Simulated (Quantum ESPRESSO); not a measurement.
# KSr3 (P1) in Quantum ESPRESSO: reference runs

Aim: a first look at KSr3 with PBE, on the cell as given.

Everything below comes from runs of Quantum ESPRESSO 7.5. Logs are shortened: lines on timing, memory, paths and dates and some standing lists are left out, and cuts for length are marked.

### Step 1. The crystal as given

The typed cell holds 4 atoms: a = 6.128 Å, b = 6.135 Å, c = 6.131 Å, α = 89.23°, β = 89.27°, γ = 88.75°.

The cell comes from a database or a generator and needn't be the stable form of this composition.

### Step 2. Single point, PBE

File pw.in:

```
&CONTROL
  calculation = 'scf'
  prefix = 'pwscf'
  outdir = './tmp'
  pseudo_dir = './pseudo'
  tprnfor = .true.
  tstress = .true.
  disk_io = 'nowf'
/
&SYSTEM
  ibrav = 0
  nat = 4
  ntyp = 2
  ecutwfc = 60
  ecutrho = 480
  nbnd = 28
  occupations = 'smearing'
  smearing = 'fd'
  degauss = 0.00367493
/
&ELECTRONS
  conv_thr = 8d-10
  electron_maxstep = 120
  mixing_beta = 0.5
/
ATOMIC_SPECIES
K     39.0983 K.pbe-spn-kjpaw_psl.1.0.0.UPF
Sr    87.6200 Sr_pbe_v1.uspp.F.UPF
CELL_PARAMETERS angstrom
   6.1277964900    0.0667140900    0.0386470700
   0.0667140900    6.1344502500    0.0411536200
   0.0386470700    0.0411536200    6.1304297600
ATOMIC_POSITIONS crystal
K      0.9969963500    0.0025790500    0.9959270800
Sr     0.4974856400    0.0025878400    0.5011665700
Sr     0.0016647700    0.4975030500    0.5035103500
Sr     0.5038532400    0.4973300600    0.9993960000
K_POINTS automatic
5 5 5 0 0 0
```

Potentials or basis: SSSP 1.3 efficiency PBE.

Command:

```
$ OMP_NUM_THREADS=1 pw.x -in pw.in > pw.out
```

pw.out:

```text
This program is part of the open-source Quantum ESPRESSO suite
     for quantum simulation of materials; please cite
         "P. Giannozzi et al., J. Phys.:Condens. Matter 21 395502 (2009);
         "P. Giannozzi et al., J. Phys.:Condens. Matter 29 465901 (2017);
         "P. Giannozzi et al., J. Chem. Phys. 152 154105 (2020);
     in publications or presentations arising from this work. More details at

     file K.pbe-spn-kjpaw_psl.1.0.0.UPF: wavefunction(s)  3S renormalized

     G-vector sticks info
     --------------------
     sticks:   dense  smooth     PW     G-vecs:    dense   smooth      PW
     Sum        5131    2559    697               276193    97639   14061

     Using Slab Decomposition

     bravais-lattice index     =            0
     lattice parameter (alat)  =      11.5808  a.u.
     unit-cell volume          =    1554.8183 (a.u.)^3
     number of atoms/cell      =            4
     number of atomic types    =            2
     number of electrons       =        39.00
     number of Kohn-Sham states=           28
     kinetic-energy cutoff     =      60.0000  Ry
     charge density cutoff     =     480.0000  Ry
     scf convergence threshold =      8.0E-10
     mixing beta               =       0.5000
     number of iterations used =            8  plain     mixing
     Exchange-correlation= SLA  PW   PBE  PBE
                           (   1   4   3   4   0   0   0)

     celldm(1)=  11.580774  celldm(2)=   0.000000  celldm(3)=   0.000000
     celldm(4)=   0.000000  celldm(5)=   0.000000  celldm(6)=   0.000000

     crystal axes: (cart. coord. in units of alat)
               a(1) = (   0.999921   0.010886   0.006306 )
               a(2) = (   0.010886   1.001007   0.006715 )
               a(3) = (   0.006306   0.006715   1.000351 )

     reciprocal axes: (cart. coord. in units 2 pi/alat)
               b(1) = (  1.000236 -0.010836 -0.006233 )
               b(2) = ( -0.010836  0.999157 -0.006639 )
               b(3) = ( -0.006233 -0.006639  0.999733 )

     PseudoPot. # 1 for K  read from file:
     K.pbe-spn-kjpaw_psl.1.0.0.UPF
     Pseudo is Projector augmented-wave + core cor, Zval =  9.0
     Generated using "atomic" code by A. Dal Corso  v.5.1
     Shape of augmentation charge: PSQ
     Using radial grid of 1165 points,  6 beta functions with:
                l(1) =   0
                l(2) =   0
                l(3) =   1
                l(4) =   1
                l(5) =   2
                l(6) =   2
     Q(r) pseudized with 0 coefficients

     PseudoPot. # 2 for Sr read from file:
     Sr_pbe_v1.uspp.F.UPF
     Pseudo is Ultrasoft + core correction, Zval = 10.0
     Generated by new atomic code, or converted to UPF format
     Using radial grid of  883 points,  6 beta functions with:
                l(1) =   0
                l(2) =   0
                l(3) =   1
                l(4) =   1
                l(5) =   2
                l(6) =   2
     Q(r) pseudized with  6 coefficients,  rinner =    1.400   1.400   1.400
                                                       1.400   1.400

     atomic species   valence    mass     pseudopotential
     K                 9.00    39.09830     K ( 1.00)
     Sr               10.00    87.62000     Sr( 1.00)

     No symmetry found

   Cartesian axes

     site n.     atom                  positions (alat units)
         1        K      tau(   1) = (   1.0032262   0.0201232   1.0025809  )
         2        Sr     tau(   2) = (   0.5006350   0.0113717   0.5044969  )
         3        Sr     tau(   3) = (   0.0102559   0.5014032   0.5070383  )
         4        Sr     tau(   4) = (   0.5155300   0.5100271   1.0062636  )

     number of k points=    63  Fermi-Dirac smearing, width (Ry)=  0.0037
                       cart. coord. in units 2pi/alat
        k(    1) = (   0.0000000   0.0000000   0.0000000), wk =   0.0160000
        k(    2) = (  -0.0012466  -0.0013278   0.1999467), wk =   0.0320000
        k(    3) = (  -0.0024932  -0.0026556   0.3998934), wk =   0.0320000
        k(    4) = (  -0.0021672   0.1998314  -0.0013278), wk =   0.0320000
        k(    5) = (  -0.0034138   0.1985036   0.1986189), wk =   0.0320000
        k(    6) = (  -0.0046604   0.1971757   0.3985656), wk =   0.0320000
[... 55 lines left out ...]
        k(   62) = (   0.4047549  -0.2015102  -0.4010587), wk =   0.0320000
        k(   63) = (   0.4035084  -0.2028380  -0.2011120), wk =   0.0320000

     Dense  grid:   276193 G-vectors     FFT dimensions: (  81,  81,  81)

     Smooth grid:    97639 G-vectors     FFT dimensions: (  60,  60,  60)

     Initial potential from superposition of free atoms

     starting charge      38.8802, renormalised to      39.0000

     negative rho (up, down):  1.916E-01 0.000E+00
     Starting wfcs are   47 randomized atomic wfcs

     Self-consistent Calculation

     iteration #  1     ecut=    60.00 Ry     beta= 0.50
     Davidson diagonalization with overlap
     ethr =  1.00E-02,  avg # of iterations =  2.9

     Threshold (ethr) on eigenvalues was too large:
     Diagonalizing with lowered threshold

     Davidson diagonalization with overlap
     ethr =  1.70E-04,  avg # of iterations =  3.9

     negative rho (up, down):  1.937E-01 0.000E+00

     total energy              =    -323.41409798 Ry
     estimated scf accuracy    <       0.06913317 Ry

     iteration #  2     ecut=    60.00 Ry     beta= 0.50
     Davidson diagonalization with overlap
     ethr =  1.77E-04,  avg # of iterations =  2.0
[... 10 lines left out ...]
     negative rho (up, down):  1.991E-01 0.000E+00

     total energy              =    -323.41817281 Ry
     estimated scf accuracy    <       0.00065698 Ry

     iteration #  4     ecut=    60.00 Ry     beta= 0.50
     Davidson diagonalization with overlap
     c_bands:  1 eigenvalues not converged
     c_bands:  1 eigenvalues not converged
     c_bands:  1 eigenvalues not converged
     ethr =  1.68E-06,  avg # of iterations =  8.4

     negative rho (up, down):  1.993E-01 0.000E+00

     total energy              =    -323.41824698 Ry
     estimated scf accuracy    <       0.00007690 Ry

     iteration #  5     ecut=    60.00 Ry     beta= 0.50
     Davidson diagonalization with overlap
     ethr =  1.97E-07,  avg # of iterations =  2.5
[... 33 lines left out ...]
     iteration #  9     ecut=    60.00 Ry     beta= 0.50
     Davidson diagonalization with overlap
     ethr =  1.17E-11,  avg # of iterations =  4.4

     negative rho (up, down):  1.990E-01 0.000E+00

     End of self-consistent calculation

          k = 0.0000 0.0000 0.0000 ( 12183 PWs)   bands (ev):

   -32.5493 -32.5385 -32.5379 -26.9706 -14.5769 -14.5700 -14.5684 -14.5176
   -14.5164 -14.5139 -14.4573 -14.4526 -14.4510 -10.4873 -10.4850 -10.4771
     0.9723   3.8934   4.0516   4.0544   4.9344   4.9585   4.9665   5.4405
     5.4522   5.4572   6.8813   7.0336

          k =-0.0012-0.0013 0.1999 ( 12212 PWs)   bands (ev):

   -32.5483 -32.5394 -32.5380 -26.9706 -14.5706 -14.5622 -14.5620 -14.5189
   -14.5174 -14.5155 -14.4646 -14.4599 -14.4546 -10.4875 -10.4862 -10.4775
     1.1718   3.5508   4.0885   4.2524   4.9624   4.9924   5.0566   5.3790
     5.3904   5.6414   6.7254   6.9977

          k =-0.0025-0.0027 0.3999 ( 12207 PWs)   bands (ev):

   -32.5461 -32.5415 -32.5380 -26.9706 -14.5596 -14.5478 -14.5413 -14.5253
   -14.5220 -14.5163 -14.4873 -14.4681 -14.4606 -10.4881 -10.4878 -10.4782
     1.7276   2.6636   4.3916   4.7305   5.0219   5.0680   5.2457   5.2599
     5.3067   6.1084   6.2770   6.6618

          k =-0.0022 0.1998-0.0013 ( 12201 PWs)   bands (ev):

   -32.5483 -32.5394 -32.5380 -26.9706 -14.5693 -14.5638 -14.5615 -14.5190
   -14.5177 -14.5152 -14.4648 -14.4587 -14.4557 -10.4882 -10.4853 -10.4777
     1.1716   3.5491   4.0886   4.2529   4.9672   4.9859   5.0595   5.3835
     5.3898   5.6377   6.7166   7.0397

          k =-0.0034 0.1985 0.1986 ( 12206 PWs)   bands (ev):

   -32.5476 -32.5397 -32.5384 -26.9706 -14.5713 -14.5602 -14.5502 -14.5266
   -14.5185 -14.5069 -14.4800 -14.4620 -14.4516 -10.4882 -10.4860 -10.4782
     1.3603   3.6952   3.7428   4.3265   4.8799   5.0117   5.1395   5.3400
     5.5136   5.6078   6.4510   7.0108

          k =-0.0047 0.1972 0.3986 ( 12195 PWs)   bands (ev):

   -32.5455 -32.5414 -32.5387 -26.9706 -14.5621 -14.5510 -14.5399 -14.5301
   -14.5227 -14.5010 -14.4975 -14.4709 -14.4544 -10.4884 -10.4877 -10.4786
     1.8998   2.8313   4.1262   4.5249   4.8522   5.0879   5.2062   5.3220
     5.3886   6.0595   6.0675   6.7142

          k = 0.0003 0.2025-0.4012 ( 12219 PWs)   bands (ev):

   -32.5453 -32.5417 -32.5386 -26.9706 -14.5587 -14.5496 -14.5410 -14.5291
   -14.5237 -14.5022 -14.4989 -14.4709 -14.4556 -10.4886 -10.4878 -10.4784
     1.9189   2.8067   4.0839   4.5687   4.8792   5.0931   5.2028   5.3186
     5.3782   6.0574   6.0999   6.7467

          k =-0.0009 0.2012-0.2013 ( 12228 PWs)   bands (ev):

   -32.5474 -32.5399 -32.5383 -26.9706 -14.5662 -14.5610 -14.5481 -14.5276
   -14.5192 -14.5089 -14.4799 -14.4626 -14.4537 -10.4885 -10.4864 -10.4778
     1.3715   3.6684   3.7229   4.3381   4.9199   5.0218   5.1303   5.3337
     5.5111   5.6294   6.5172   7.0098

          k =-0.0043 0.3997-0.0027 ( 12205 PWs)   bands (ev):

   -32.5461 -32.5415 -32.5380 -26.9706 -14.5569 -14.5501 -14.5417 -14.5248
   -14.5225 -14.5166 -14.4872 -14.4665 -14.4622 -10.4899 -10.4858 -10.4785
     1.7268   2.6623   4.3906   4.7291   5.0330   5.0592   5.2528   5.2589
     5.3039   6.1044   6.2760   6.6602

          k =-0.0056 0.3983 0.1973 ( 12206 PWs)   bands (ev):

   -32.5455 -32.5414 -32.5387 -26.9706 -14.5618 -14.5496 -14.5414 -14.5307
   -14.5223 -14.5012 -14.4974 -14.4707 -14.4546 -10.4896 -10.4863 -10.4788
     1.8992   2.8302   4.1272   4.5255   4.8512   5.0858   5.2073   5.3243
     5.3887   6.0514   6.0726   6.7151

          k =-0.0068 0.3970 0.3972 ( 12210 PWs)   bands (ev):

   -32.5439 -32.5415 -32.5402 -26.9706 -14.5710 -14.5428 -14.5329 -14.5305
   -14.5233 -14.5162 -14.4843 -14.4834 -14.4473 -10.4894 -10.4873 -10.4790
     2.4037   3.1783   3.3733   3.9452   5.0913   5.1657   5.2869   5.4954
     5.5447   5.7361   6.0181   6.4513

          k =-0.0018 0.4023-0.4025 ( 12205 PWs)   bands (ev):

   -32.5435 -32.5421 -32.5400 -26.9706 -14.5687 -14.5443 -14.5337 -14.5258
   -14.5244 -14.5188 -14.4851 -14.4827 -14.4482 -10.4895 -10.4874 -10.4789
     2.4391   3.1231   3.3420   4.0009   5.0988   5.2040   5.2743   5.4794
     5.5040   5.7604   6.0165   6.5002

          k =-0.0031 0.4010-0.2026 ( 12205 PWs)   bands (ev):

   -32.5453 -32.5417 -32.5386 -26.9706 -14.5582 -14.5477 -14.5431 -14.5298
   -14.5232 -14.5024 -14.4988 -14.4706 -14.4558 -10.4898 -10.4865 -10.4785
     1.9183   2.8056   4.0849   4.5691   4.8787   5.0910   5.2038   5.3202
     5.3788   6.0529   6.1015   6.7476

          k = 0.2000-0.0022-0.0012 ( 12204 PWs)   bands (ev):

   -32.5484 -32.5388 -32.5385 -26.9706 -14.5694 -14.5638 -14.5616 -14.5189
   -14.5175 -14.5153 -14.4644 -14.4589 -14.4560 -10.4882 -10.4854 -10.4776
     1.1721   3.5528   4.0885   4.2512   4.9677   4.9861   5.0577   5.3790
     5.3866   5.6447   6.7208   7.0327
[... 337 lines left out ...]
          k = 0.4035-0.2028-0.2011 ( 12203 PWs)   bands (ev):

   -32.5449 -32.5411 -32.5396 -26.9706 -14.5674 -14.5516 -14.5496 -14.5252
   -14.5185 -14.5042 -14.4973 -14.4600 -14.4571 -10.4899 -10.4863 -10.4788
     2.0996   2.9259   4.1918   4.2135   4.6375   4.7747   5.1326   5.5745
     5.6436   5.7928   6.2688   6.8363

     the Fermi energy is     4.2618 ev

!    total energy              =    -323.41826265 Ry
     estimated scf accuracy    <          2.7E-10 Ry
     smearing contrib. (-TS)   =      -0.00287856 Ry
     internal energy E=F+TS    =    -323.41538409 Ry

     The total energy is F=E-TS. E is the sum of the following terms:
     one-electron contribution =    -111.76393864 Ry
     hartree contribution      =      59.89570093 Ry
     xc contribution           =     -65.52247796 Ry
     ewald contribution        =    -150.60446651 Ry
     one-center paw contrib.   =     -55.42020190 Ry

     convergence has been achieved in   9 iterations

     negative rho (up, down):  1.990E-01 0.000E+00

     Forces acting on atoms (cartesian axes, Ry/au):

     atom    1 type  1   force =     0.00107144   -0.00155920    0.00182891
     atom    2 type  2   force =     0.00100469   -0.00189817   -0.00088082
     atom    3 type  2   force =    -0.00043790    0.00175367   -0.00192879
     atom    4 type  2   force =    -0.00163823    0.00170369    0.00098070

     Total force =     0.005084     Total SCF correction =     0.000035

     Computing stress (Cartesian axis) and pressure

     negative rho (up, down):  1.990E-01 0.000E+00
          total   stress  (Ry/bohr**3)                   (kbar)     P=        1.61
   0.00001100  -0.00001512  -0.00000904            1.62       -2.22       -1.33
  -0.00001512   0.00001110  -0.00000950           -2.22        1.63       -1.40
  -0.00000904  -0.00000950   0.00001084           -1.33       -1.40        1.59

=------------------------------------------------------------------------------=
   JOB DONE.
=------------------------------------------------------------------------------=
```

It took 6.6 min on 1 thread of Intel Xeon Platinum 8488C (Sapphire Rapids), shared host; peak memory 1.3 GiB.

What came out:

* Free energy: -4400.3296 eV
* Pressure: 0.2 GPa
* Largest force: 0.068 eV/Å
* Band gap on the k mesh: none (metal or under the smearing width)

Forces on the atoms (eV/Å):
```
K    0.028 -0.040  0.047
Sr   0.026 -0.049 -0.023
Sr  -0.011  0.045 -0.050
Sr  -0.042  0.044  0.025
```

Stress tensor (GPa, compression positive):
```
 0.16 -0.22 -0.13
-0.22  0.16 -0.14
-0.13 -0.14  0.16
```
